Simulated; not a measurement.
**LiIn3 (Pm-3m): test of the smearing width in Python**

How much does the smearing width move the energy of LiIn3 (Pm-3m)? A script is to give a test of the smearing width; the system is LiIn3 (Pm-3m).

All numbers are computed with the Python package of the program. Level of theory: DFT r2SCAN, plane waves, norm-conserving potentials.

### Step 1. Starting point

It takes space group Pm-3m (No. 221, cubic). Conventional cell: a = 4.493 Å, b = 4.493 Å, c = 4.493 Å, α = 90.00°, β = 90.00°, γ = 90.00°. Around Li (site symmetry m-3m) lie 12 In at 3.18 Å. In (site symmetry 4/mmm) has 4 Li at 3.18 Å and 8 In at 3.18 Å as nearest neighbours.

No structure file is read: the coordinates are typed or built in the script.

### Step 2. The code

smear_liin3.py

```python
"""Smearing width test for LiIn3."""

import warnings

import dft as az
import matplotlib.pyplot as plt

SCF_TOL = 1e-08
MAX_SCF = 150
XC = "r2scan"

warnings.simplefilter("ignore", az.DeckWarning)

liin3 = (
    az.Lattice.of([4.49285, 0.0, 0.0], [0.0, 4.49285, 0.0], [0.0, 0.0, 4.49285])
    .atom("Li", [0.5, 0.5, 0.5])
    .atom("In", [0.5, 0.0, 0.0])
    .atom("In", [0.0, 0.5, 0.0])
    .atom("In", [0.0, 0.0, 0.5])
)

base = (
    liin3.calculation()
    .pseudopotentials("nc")
    .kpoints(5, center="gamma")  # sampling of the Brillouin zone
    .scf(tolerance=SCF_TOL, max_iterations=MAX_SCF)
    .functional(XC)
    .stress()  # GPa
)

rows = []
for value in [0.25, 0.15, 0.1, 0.05, 0.025]:
    summary = base.occupations("methfessel_paxton", width=value).run(threads=1, backend="cpu").report
    rows.append((value, summary["free_energy_ev"] / len(summary["lattice"]["sites"]), summary["n_iterations"], sum(summary["stress_gpa"][i][i] for i in range(3)) / 3, summary["n_kpoints"]))

print("  width (eV)   F/atom (eV)    iterations       P (GPa)      k-points")
for row in rows:
    print(f"{str(row[0]):>12s}  {row[1]:12.5f}  {row[2]:12d}  {row[3]:12.3f}  {row[4]:12d}")

# differences from the last row
for row in rows[:-1]:
    shift = 1000 * (row[1] - rows[-1][1])
    print(f"{row[0]}: {shift:+.2f} meV/atom" + ("  (within 1 meV)" if abs(shift) < 1 else ""))
plt.figure(figsize=(4.5, 3))
plt.plot([str(row[0]) for row in rows], [1000 * (row[1] - rows[-1][1]) for row in rows], "o-")
plt.xlabel("width (eV)")
plt.ylabel("F - F(last) (meV/atom)")
plt.tight_layout()
plt.savefig("smear.png", dpi=100)
```

### Step 3. The input behind the calls

The package turns the script's settings into the engine's input (first run):

```yaml
crystal:
  lattice:
    - [4.49285, 0.0, 0.0]
    - [0.0, 4.49285, 0.0]
    - [0.0, 0.0, 4.49285]
  atoms:
    - { symbol: Li, position: [0.5, 0.5, 0.5] }
    - { symbol: In, position: [0.5, 0.0, 0.0] }
    - { symbol: In, position: [0.0, 0.5, 0.0] }
    - { symbol: In, position: [0.0, 0.0, 0.5] }
kpoints:
  mp_grid:
    grid: [5, 5, 5]
    shift: [0.0, 0.0, 0.0]
hamiltonian:
  xc: r2scan
  pseudopotentials:
    kind: nc
scf:
  max_iter: 150
  convergence:
    dr2_threshold: 1.0e-08
  occupations:
    method: methfessel_paxton
    width: 0.25
output:
  stress: true
```

### Step 4. The run

Launch:

```sh
> python smear_liin3.py
```

The log of the run:

```text
  width (eV)   F/atom (eV)    iterations       P (GPa)      k-points
        0.25   -1475.83844             9         0.205            10
        0.15   -1475.83607             9        -0.000            10
         0.1   -1475.83571             8        -0.068            10
        0.05   -1475.83557             9        -0.058            10
       0.025   -1475.83532             8        -0.039            10
0.25: -3.11 meV/atom
0.15: -0.74 meV/atom  (within 1 meV)
0.1: -0.39 meV/atom  (within 1 meV)
0.05: -0.25 meV/atom  (within 1 meV)
```

Wall time 1.8 min (1 thread of Arm Neoverse V1, shared host); peak memory 1.2 GiB.

### Step 5. What changed from run to run

The engine's inputs for some of the other runs:

Run 2, against run 1:

```diff
@@ -25 +25 @@
-    width: 0.25
+    width: 0.15
```

Run 4, against run 1:

```diff
@@ -25 +25 @@
-    width: 0.25
+    width: 0.05
```

Run 5, against run 1:

```diff
@@ -25 +25 @@
-    width: 0.25
+    width: 0.025
```

Lines on the test bed's own set-up are left out of the output.

### Step 6. The engine's runs

From the records of these 5 runs:

```
run  width (eV)  energy from run 5 (meV/atom)  the same at zero width (meV/atom)  pressure (GPa)  SCF cycles  CPU time (s)
  1        0.25                         -3.11                              -1.30            0.20           9            22
  2        0.15                         -0.74                              -0.31            0.00           9            21
  3         0.1                         -0.39                              -0.43           -0.07           8            21
  4        0.05                         -0.25                              -0.24           -0.06           9            22
  5       0.025                          0.00                               0.00           -0.04           8            21
```

Energies are free energies F = E - TS of the smeared occupations. 

### Step 7. Results

| quantity | value |
| --- | --- |
| runs compared | 5 |
| last run but one, from the last | -0.25 meV/atom |
| within 5 meV/atom of the last run from | 0.25 |

In words: Going from 0.025 to 0.25 eV changes F by -3.1 meV an atom. This scheme is built to cancel the term in the square of the width, but that needs a smooth density of states and a fine mesh, and here a sizeable shift remains. The pressure moves from -0.04 to 0.20 GPa. Such functionals run on norm-conserving files made under PBE, which can move pressures by some GPa. For a metal this k-point mesh is coarse: on a finer one energies can move by several to tens of meV an atom and pressures by half a GPa or more, differences at one mesh by less. The program warned that this SCF threshold is loose for forces or stresses. The narrowest width needs the finest mesh, so the last row is no converged reference. Pressure is positive in compression. The structure comes from a database of computed cells and needn't be a stable or known phase.
